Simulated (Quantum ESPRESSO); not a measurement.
A run of Quantum ESPRESSO 7.5:

Contents of pw.in:

```
&CONTROL
  calculation = 'scf'
  prefix = 'pwscf'
  outdir = './tmp'
  pseudo_dir = './pseudo'
  tprnfor = .true.
  tstress = .true.
  disk_io = 'low'
/
&SYSTEM
  ibrav = 0
  nat = 2
  ntyp = 2
  ecutwfc = 55
  ecutrho = 440
  nbnd = 29
  input_dft = 'pbesol'
  occupations = 'smearing'
  smearing = 'fd'
  degauss = 0.00367493
  nspin = 2
  starting_magnetization(1) = 0.1905
  starting_magnetization(2) = 0
/
&ELECTRONS
  conv_thr = 4d-10
  electron_maxstep = 120
  mixing_beta = 0.3
/
ATOMIC_SPECIES
Ho   164.9303 Ho.paw.z_21.atompaw.wentzcovitch.v1.2.upf
Sb   121.7600 sb_pbe_v1.4.uspp.F.UPF
CELL_PARAMETERS angstrom
   0.0000000000    3.0650000000    3.0650000000
   3.0650000000    0.0000000000    3.0650000000
   3.0650000000    3.0650000000    0.0000000000
ATOMIC_POSITIONS crystal
Ho     0.0000000000    0.0000000000    0.0000000000
Sb     0.5000000000    0.5000000000    0.5000000000
K_POINTS automatic
8 8 8 0 0 0
```

Contents of pp_density.in:

```
&INPUTPP
  prefix = 'pwscf'
  outdir = './tmp'
  filplot = 'density.dat'
  plot_num = 0
/
&PLOT
  nfile = 1
  filepp(1) = 'density.dat'
  iflag = 3
  output_format = 6
  fileout = 'density.cube'
/
```

pp_potential.in

```
&INPUTPP
  prefix = 'pwscf'
  outdir = './tmp'
  filplot = 'potential.dat'
  plot_num = 11
/
&PLOT
  nfile = 1
  filepp(1) = 'potential.dat'
  iflag = 3
  output_format = 6
  fileout = 'potential.cube'
/
```

pp_spin.in

```
&INPUTPP
  prefix = 'pwscf'
  outdir = './tmp'
  filplot = 'spin.dat'
  plot_num = 6
/
&PLOT
  nfile = 1
  filepp(1) = 'spin.dat'
  iflag = 3
  output_format = 6
  fileout = 'spin.cube'
/
```

Potentials or basis: SSSP 1.3 efficiency PBE.

Launch:

```bash
$ OMP_NUM_THREADS=1 mpirun -n 2 pw.x -nk 2 -in pw.in > pw.out
$ OMP_NUM_THREADS=1 mpirun -n 1 pp.x -in pp_density.in > pp_density.out
$ OMP_NUM_THREADS=1 mpirun -n 1 pp.x -in pp_potential.in > pp_potential.out
$ OMP_NUM_THREADS=1 mpirun -n 1 pp.x -in pp_spin.in > pp_spin.out
```

Hardware: 2 MPI ranks on Arm Neoverse V1 (shared host).

Estimate the wall time of this run.

Run time: 13 min on 2 MPI ranks on Arm Neoverse V1, on a shared host, peak memory 0.8 GiB a rank. Counts: scf iterations 106, k pools 2, bands 29, k points 29, g dense 60495.
